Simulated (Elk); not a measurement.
# AlInSb2 (R3m) in Elk: bands dos with TB-mBJ

Aim: the bands dos of AlInSb2 with TB-mBJ.

All numbers are computed with Elk 11.2.3 (patched build); they aren't measurements. Logs are shortened: lines on timing, memory, paths and dates and some standing lists are left out, and cuts for length are marked.

## 1. Starting point

It takes space group R3m (No. 160, trigonal). The conventional cell has a = 4.552 Å, b = 4.552 Å, c = 22.209 Å, α = 90.00°, β = 90.00°, γ = 120.00°. Sb (site symmetry 3m) has 3 Al at 2.75 Å and 1 In at 2.87 Å as nearest neighbours. Sb (site symmetry 3m) has 1 Al at 2.68 Å and 3 In at 2.82 Å as nearest neighbours. In (site symmetry 3m) is surrounded by 4 Sb at 2.82 to 2.87 Å. Al (site symmetry 3m) is surrounded by 4 Sb at 2.68 to 2.75 Å.

The cell comes from a database or a generator and needn't be the stable form of this composition.

## 2. Bands dos, TB-mBJ

elk.in

```
tasks
  0
  21
  10

xctype
  100 208 12

rgkmax
  8.0

gmaxvr
  14.0

lmaxapw
  10

lmaxo
  10

nrmtscf
  1.5

nempty
  8

epsengy
  1e-05

maxscl
  120

stype
  3

swidth
  0.001837466

mixtype
  1

beta0
  0.15

metagga
  .true.

wplot
  200 100 1
  -0.6 0.5

plot1d
  3 80
  0.0 0.0 0.0
  0.5 0.0 0.0
  0.5 0.1876762061 -0.1876762061

sppath
  './'

avec
  4.30146671890 2.48345296816 13.98949523141
  -4.30146671890 2.48345296816 13.98949523141
  0.00000000000 -4.96690593613 13.98949523141

atoms
  3
  'Sb.in'
  2
  0.6294030000 0.6294030000 0.6294030000   0.000 0.000 0.000
  0.1205650000 0.1205650000 0.1205650000   0.000 0.000 0.000
  'In.in'
  1
  0.5003260000 0.5003260000 0.5003260000   0.000 0.000 0.000
  'Al.in'
  1
  0.9997060000 0.9997060000 0.9997060000   0.000 0.000 0.000

ngridk
  7 7 7
```

Sb.in

```
 'Sb'                                       : spsymb
 'antimony'                                 : spname
  -51.0000                                  : spzn
   221954.9021                              : spmass
  0.280056E-06    2.5500    44.3358    600    : rminsp, rmt, rmaxsp, nrmt
  17                                        : nstsp
   1   0   1   2.00000  T                   : nsp, lsp, ksp, occsp, spcore
   2   0   1   2.00000  T
   2   1   1   2.00000  T
   2   1   2   4.00000  T
   3   0   1   2.00000  T
   3   1   1   2.00000  T
   3   1   2   4.00000  T
   3   2   2   4.00000  T
   3   2   3   6.00000  T
   4   0   1   2.00000  T
   4   1   1   2.00000  T
   4   1   2   4.00000  T
   4   2   2   4.00000  F
   4   2   3   6.00000  F
   5   0   1   2.00000  F
   5   1   1   1.00000  F
   5   1   2   2.00000  F
   1                                        : apword
    0.1500   0  F                           : apwe0, apwdm, apwve
   0                                        : nlx
   5                                        : nlorb
   0   2                                    : lorbl, lorbord
    0.1500   0  F                           : lorbe0, lorbdm, lorbve
    0.1500   1  F
   1   2                                    : lorbl, lorbord
    0.1500   0  F                           : lorbe0, lorbdm, lorbve
    0.1500   1  F
   2   2                                    : lorbl, lorbord
    0.1500   0  F                           : lorbe0, lorbdm, lorbve
    0.1500   1  F
   2   2                                    : lorbl, lorbord
    0.1500   0  F                           : lorbe0, lorbdm, lorbve
   -1.2137   0  T
   0   2                                    : lorbl, lorbord
    0.1500   0  F                           : lorbe0, lorbdm, lorbve
   -0.4804   0  T
```

In.in

```
 'In'                                       : spsymb
 'indium'                                   : spname
  -49.0000                                  : spzn
   209300.4102                              : spmass
  0.285714E-06    2.5500    54.7600    600    : rminsp, rmt, rmaxsp, nrmt
  16                                        : nstsp
   1   0   1   2.00000  T                   : nsp, lsp, ksp, occsp, spcore
   2   0   1   2.00000  T
   2   1   1   2.00000  T
   2   1   2   4.00000  T
   3   0   1   2.00000  T
   3   1   1   2.00000  T
   3   1   2   4.00000  T
   3   2   2   4.00000  T
   3   2   3   6.00000  T
   4   0   1   2.00000  T
   4   1   1   2.00000  F
   4   1   2   4.00000  F
   4   2   2   4.00000  F
   4   2   3   6.00000  F
   5   0   1   2.00000  F
   5   1   1   1.00000  F
   1                                        : apword
    0.1500   0  F                           : apwe0, apwdm, apwve
   0                                        : nlx
   5                                        : nlorb
   0   2                                    : lorbl, lorbord
    0.1500   0  F                           : lorbe0, lorbdm, lorbve
    0.1500   1  F
   1   2                                    : lorbl, lorbord
    0.1500   0  F                           : lorbe0, lorbdm, lorbve
    0.1500   1  F
   2   2                                    : lorbl, lorbord
    0.1500   0  F                           : lorbe0, lorbdm, lorbve
    0.1500   1  F
   1   2                                    : lorbl, lorbord
    0.1500   0  F                           : lorbe0, lorbdm, lorbve
   -2.7840   0  T
   2   2                                    : lorbl, lorbord
    0.1500   0  F                           : lorbe0, lorbdm, lorbve
   -0.6687   0  T
```

Al.in

```
 'Al'                                       : spsymb
 'aluminium'                                : spname
  -13.0000                                  : spzn
   49184.33496                              : spmass
  0.554700E-06    2.1600    55.3437    400    : rminsp, rmt, rmaxsp, nrmt
   6                                        : nstsp
   1   0   1   2.00000  T                   : nsp, lsp, ksp, occsp, spcore
   2   0   1   2.00000  T
   2   1   1   2.00000  F
   2   1   2   4.00000  F
   3   0   1   2.00000  F
   3   1   1   1.00000  F
   1                                        : apword
    0.1500   0  F                           : apwe0, apwdm, apwve
   0                                        : nlx
  4    : nlorb
   0   2                                    : lorbl, lorbord
    0.1500   0  F                           : lorbe0, lorbdm, lorbve
    0.1500   1  F
   1   2                                    : lorbl, lorbord
    0.1500   0  F                           : lorbe0, lorbdm, lorbve
    0.1500   1  F
   1   2                                    : lorbl, lorbord
    0.1500   0  F                           : lorbe0, lorbdm, lorbve
   -2.5562   0  T
   2   2
    0.3000   0  F
    0.3000   1  F
```

Potentials or basis: APW+lo.

Command:

```
> OMP_NUM_THREADS=4 elk
```

INFO.OUT:

```text
┌─────────────────────────┐
│ Elk code version 11.2.3 │
└─────────────────────────┘

All units are atomic (Hartree, Bohr, etc.)

┌─────────────────────────────────────────────────┐
│ Ground-state run starting from atomic densities │
└─────────────────────────────────────────────────┘

Lattice vectors :
   4.301466719       2.483452968       13.98949523
  -4.301466719       2.483452968       13.98949523
   0.000000000      -4.966905936       13.98949523

Reciprocal lattice vectors :
  0.7303538209      0.4216699751      0.1497119852
 -0.7303538209      0.4216699751      0.1497119852
  0.2056731575E-16 -0.8433399502      0.1497119852

Unit cell volume      :    896.6558818
Brillouin zone volume :   0.2766392531

Muffin-tin inner radius fraction :   0.1000000000E-01

Nuclei treated as point charges

Species : 1 (Sb)
 parameters loaded from : Sb.in
 name : antimony
 nuclear charge    :   -51.00000000
 electronic charge :    51.00000000
 atomic mass :    221954.9021
 muffin-tin radius :    2.550000000
 number of radial points in muffin-tin :   1797
 inner part over the whole radius :   0.9962670317E-02
 number on inner part of muffin-tin    :   1186
 approximate nuclear radius :   0.8886795689E-04
 number of mesh points to nuclear radius :    436
 atomic positions (lattice), magnetic fields (Cartesian) :
  1 :   0.12907700  0.12907700  0.12907700    0.00000000  0.00000000  0.00000000
  2 :   0.62023900  0.62023900  0.62023900    0.00000000  0.00000000  0.00000000

Species : 2 (In)
 parameters loaded from : In.in
 name : indium
 nuclear charge    :   -49.00000000
 electronic charge :    49.00000000
 atomic mass :    209300.4102
 muffin-tin radius :    2.550000000
 number of radial points in muffin-tin :   1797
 inner part over the whole radius :   0.9962670317E-02
 number on inner part of muffin-tin    :   1186
 approximate nuclear radius :   0.8768807633E-04
 number of mesh points to nuclear radius :    434
 atomic positions (lattice), magnetic fields (Cartesian) :
  1 :   0.00000000  0.00000000  0.00000000    0.00000000  0.00000000  0.00000000

Species : 3 (Al)
 parameters loaded from : Al.in
 name : aluminium
 nuclear charge    :   -13.00000000
 electronic charge :    13.00000000
 atomic mass :    49184.33496
 muffin-tin radius :    2.160000000
 number of radial points in muffin-tin :   1197
 inner part over the whole radius :   0.9954496824E-02
 number on inner part of muffin-tin    :    785
 approximate nuclear radius :   0.5839653600E-04
 number of mesh points to nuclear radius :    257
 atomic positions (lattice), magnetic fields (Cartesian) :
  1 :   0.49938000  0.49938000  0.49938000    0.00000000  0.00000000  0.00000000

Total number of atoms per unit cell :    4
Total muffin-tin volume :    250.5810578
 ratio of muffin-tin to unit cell volume :   0.2794617901

Spin treatment :
 spin-unpolarised

Number of Bravais lattice symmetries :   12
Number of crystal symmetries         :    6
Crystal has no inversion symmetry
Complex Hermitian eigensolver will be used

k-point grid :      7     7     7
[... 33 lines left out ...]

Third-order local-orbitals added for an l without core states : T
Total number of local-orbitals :     67

Using Libxc version 7.0.0
Exchange-correlation functional :    100   208    12
 mgga_x_tb09; lda_c_pw
 gradient requirement :    6
 meta-GGA
 potential-only functional

Smearing type :    3
 Fermi-Dirac
Smearing width :   0.1837466000E-02
Effective electronic temperature (K) :    580.2258717

Mixing type :    1
 Adaptive linear mixing

Kohn-Sham potential initialised from atomic data

┌──────────────────────────────┐
│ Self-consistent loop started │
└──────────────────────────────┘

┌─────────────────┐
│ Loop number : 1 │
└─────────────────┘

Energies :
 Fermi                       :    -0.40179287598271
 sum of occupied eigenvalues :     -12098.215035193
 electron kinetic            :      20415.570417148
 core electron kinetic       :      19728.717514972
 Coulomb                     :     -39240.655994595
 Coulomb potential           :     -31133.596621997
 nuclear-nuclear             :     -1619.1013187640
 electron-nuclear            :     -44132.284454578
 Madelung                    :     -23673.857683596
 xc potential                :     -1380.1888303443
 exchange                    :      0.0000000000000
 correlation                 :      0.0000000000000
 electron entropic           :    -0.89082109255457E-04
 total energy                :     -18825.085666529
[... 13 lines left out ...]
 muffin-tins (core leakage)
  species : 1 (Sb)
   atom 1                    :    50.69844638     (  0.2933112009E-03)
   atom 2                    :    50.51927089     (  0.2932166847E-03)
  species : 2 (In)
   atom 1                    :    47.81121480     (  0.5817795887E-04)
  species : 3 (Al)
   atom 1                    :    10.96782465     (  0.2246280986E-03)
 total in muffin-tins        :    159.9967567
 total calculated charge     :    163.9991414
 total charge                :    164.0000000
 error                       :   0.8585923872E-03

Tran-Blaha '09 constant c :    1.347112643

┌─────────────────┐
│ Loop number : 2 │
└─────────────────┘

Energies :
 Fermi                       :    -0.13150383247968
 sum of occupied eigenvalues :     -11819.287190757
 electron kinetic            :      20214.001148603
 core electron kinetic       :      19613.897084976
 Coulomb                     :     -38966.632877905
 Coulomb potential           :     -31088.507806480
 nuclear-nuclear             :     -1619.1013187640
 electron-nuclear            :     -43631.135827731
 Madelung                    :     -23422.378974665
 xc potential                :     -944.78053287949
 exchange                    :      0.0000000000000
 correlation                 :      0.0000000000000
 electron entropic           :    -0.84757272438989E-04
 total energy                :     -18752.631814060
[... 13 lines left out ...]
 muffin-tins (core leakage)
  species : 1 (Sb)
   atom 1                    :    49.45892384     (  0.6638526929E-03)
   atom 2                    :    49.55980249     (  0.6556850162E-03)
  species : 2 (In)
   atom 1                    :    47.59121858     (  0.1149655001E-03)
  species : 3 (Al)
   atom 1                    :    11.40812973     (  0.3042900472E-03)
 total in muffin-tins        :    158.0180746
 total calculated charge     :    163.9982681
 total charge                :    164.0000000
 error                       :   0.1731905870E-02

Tran-Blaha '09 constant c :    1.241073959

RMS change in Kohn-Sham potential (target) :    397.0441162     (   1000000.000    )
Absolute change in total energy (target)   :    72.45385247     (  0.1000000000E-05)

[... 18 loops left out; their totals and residuals stand in TOTENERGY.OUT and RMSDVS.OUT ...]

┌──────────────────┐
│ Loop number : 21 │
└──────────────────┘

Energies :
 Fermi                       :     0.15769953104616
 sum of occupied eigenvalues :     -11560.067235152
 electron kinetic            :      20119.840876335
 core electron kinetic       :      19558.288000088
 Coulomb                     :     -38692.687887637
 Coulomb potential           :     -30974.624106046
 nuclear-nuclear             :     -1619.1013187640
 electron-nuclear            :     -43199.613271976
 Madelung                    :     -23205.375834614
 xc potential                :     -705.28400544064
 exchange                    :      0.0000000000000
 correlation                 :      0.0000000000000
 electron entropic           :    -0.58730313988545E-07
 total energy                :     -18572.847011361
[... 13 lines left out ...]
 muffin-tins (core leakage)
  species : 1 (Sb)
   atom 1                    :    48.98812271     (  0.9810286136E-03)
   atom 2                    :    49.02145684     (  0.9847245248E-03)
  species : 2 (In)
   atom 1                    :    47.23221417     (  0.1628275569E-03)
  species : 3 (Al)
   atom 1                    :    10.99947643     (  0.4577796163E-03)
 total in muffin-tins        :    156.2412701
 total calculated charge     :    163.9974162
 total charge                :    164.0000000
 error                       :   0.2583761680E-02

Tran-Blaha '09 constant c :    1.180181953

RMS change in Kohn-Sham potential (target) :   0.1211474678E-01 (   1000000.000    )
Absolute change in total energy (target)   :   0.8611532394E-06 (  0.1000000000E-05)

Convergence targets achieved

┌──────────────────┐
│ Loop number : 22 │
└──────────────────┘

Energies :
 Fermi                       :     0.15769961756897
 sum of occupied eigenvalues :     -11560.067224869
 electron kinetic            :      20119.840893603
 core electron kinetic       :      19558.288018693
 Coulomb                     :     -38692.687891762
 Coulomb potential           :     -30974.624122530
 nuclear-nuclear             :     -1619.1013187640
 electron-nuclear            :     -43199.613265019
 Madelung                    :     -23205.375830496
 xc potential                :     -705.28399594213
 exchange                    :      0.0000000000000
 correlation                 :      0.0000000000000
 electron entropic           :    -0.58729405662448E-07
 total energy                :     -18572.846998217
[... 13 lines left out ...]
 muffin-tins (core leakage)
  species : 1 (Sb)
   atom 1                    :    48.98812231     (  0.9810285840E-03)
   atom 2                    :    49.02145708     (  0.9847244993E-03)
  species : 2 (In)
   atom 1                    :    47.23221370     (  0.1628275554E-03)
  species : 3 (Al)
   atom 1                    :    10.99947657     (  0.4577794625E-03)
 total in muffin-tins        :    156.2412697
 total calculated charge     :    163.9974162
 total charge                :    164.0000000
 error                       :   0.2583761472E-02

Tran-Blaha '09 constant c :    1.180182007

┌──────────────────────────────┐
│ Self-consistent loop stopped │
└──────────────────────────────┘

Warning : core states of species 1 leak from the muffin-tin :   0.9847244993E-03

Warning : core states of species 2 leak from the muffin-tin :   0.1628275554E-03

Warning : core states of species 3 leak from the muffin-tin :   0.4577794625E-03

Wrote STATE.OUT
```

Run time: 19 min. Hardware: 4 threads of Arm Neoverse V2, shared host; peak memory 1 GiB.

Results:

```yaml
Band_gap_on_the_k_mesh: 0.89 eV, direct
Band_gap_along_the_path: 0.89 eV, direct
```

Levels at the corners of the path, in eV from the valence-band top:
```csv
point,band 25,band 26,band 27,band 28,band 29,band 30,band 31,band 32,band 33,band 34
Γ,-1.14,-1.14,-0.17,0.00,0.00,0.89,1.25,3.20,3.20,3.32
L,-4.85,-2.50,-2.40,-1.89,-1.35,1.95,2.45,4.09,4.31,5.14
B1,-5.01,-2.97,-2.66,-1.78,-1.53,2.18,2.63,4.64,4.81,5.21
```

States per cell in windows of 0.5 eV (zero at the valence-band top; states under -8 eV left out):
| from (eV) | total | Sb1_p | Sb2_p | In3_p | Al4_p | In3_s | Al4_s |
| --- | --- | --- | --- | --- | --- | --- | --- |
| -8.0 | 0.00 | 0.00 | 0.00 | 0.00 | 0.00 | 0.00 | 0.00 |
| -7.5 | 0.00 | 0.00 | 0.00 | 0.00 | 0.00 | 0.00 | 0.00 |
| -7.0 | 0.00 | 0.00 | 0.00 | 0.00 | 0.00 | 0.00 | 0.00 |
| -6.5 | 0.00 | 0.00 | 0.00 | 0.00 | 0.00 | 0.00 | 0.00 |
| -6.0 | 0.00 | 0.00 | 0.00 | 0.00 | 0.00 | 0.00 | 0.00 |
| -5.5 | 1.07 | 0.08 | 0.11 | 0.01 | 0.01 | 0.23 | 0.10 |
| -5.0 | 1.37 | 0.13 | 0.12 | 0.02 | 0.01 | 0.20 | 0.15 |
| -4.5 | 0.77 | 0.08 | 0.06 | 0.01 | 0.01 | 0.09 | 0.08 |
| -4.0 | 0.29 | 0.04 | 0.02 | 0.00 | 0.01 | 0.03 | 0.03 |
| -3.5 | 0.21 | 0.03 | 0.01 | 0.00 | 0.01 | 0.02 | 0.02 |
| -3.0 | 1.44 | 0.25 | 0.17 | 0.06 | 0.07 | 0.02 | 0.02 |
| -2.5 | 1.77 | 0.31 | 0.24 | 0.09 | 0.10 | 0.02 | 0.01 |
| -2.0 | 1.73 | 0.32 | 0.25 | 0.09 | 0.10 | 0.02 | 0.01 |
| -1.5 | 2.20 | 0.36 | 0.43 | 0.18 | 0.07 | 0.01 | 0.01 |
| -1.0 | 0.87 | 0.10 | 0.24 | 0.08 | 0.02 | 0.00 | 0.00 |
| -0.5 | 0.28 | 0.03 | 0.09 | 0.02 | 0.00 | 0.00 | 0.00 |
| 0.0 | 0.00 | 0.00 | 0.00 | 0.00 | 0.00 | 0.00 | 0.00 |
| 0.5 | 0.00 | 0.00 | 0.00 | 0.00 | 0.00 | 0.00 | 0.00 |
| 1.0 | 0.02 | 0.00 | 0.00 | 0.00 | 0.00 | 0.00 | 0.00 |
| 1.5 | 0.91 | 0.06 | 0.05 | 0.02 | 0.03 | 0.09 | 0.06 |
| 2.0 | 1.71 | 0.12 | 0.11 | 0.04 | 0.05 | 0.14 | 0.10 |
| 2.5 | 1.45 | 0.08 | 0.10 | 0.04 | 0.05 | 0.08 | 0.08 |
| 3.0 | 1.40 | 0.07 | 0.06 | 0.08 | 0.08 | 0.04 | 0.04 |
| 3.5 | 1.35 | 0.07 | 0.05 | 0.11 | 0.08 | 0.01 | 0.02 |
| 4.0 | 1.82 | 0.09 | 0.09 | 0.15 | 0.09 | 0.02 | 0.02 |
| 4.5 | 2.08 | 0.11 | 0.11 | 0.15 | 0.13 | 0.01 | 0.02 |
| 5.0 | 1.11 | 0.07 | 0.07 | 0.07 | 0.06 | 0.01 | 0.02 |
| 5.5 | 1.17 | 0.06 | 0.08 | 0.09 | 0.06 | 0.01 | 0.01 |
| 6.0 | 1.80 | 0.10 | 0.12 | 0.15 | 0.10 | 0.01 | 0.01 |
| 6.5 | 1.25 | 0.06 | 0.07 | 0.08 | 0.05 | 0.01 | 0.01 |
| 7.0 | 1.43 | 0.08 | 0.06 | 0.06 | 0.06 | 0.01 | 0.02 |
| 7.5 | 2.00 | 0.10 | 0.08 | 0.07 | 0.07 | 0.01 | 0.03 |

Caveat: this is a model potential without an energy functional, so only levels have meaning; spin-orbit coupling is left out, which moves the levels of the heavy elements; some core charge leaks from the spheres.
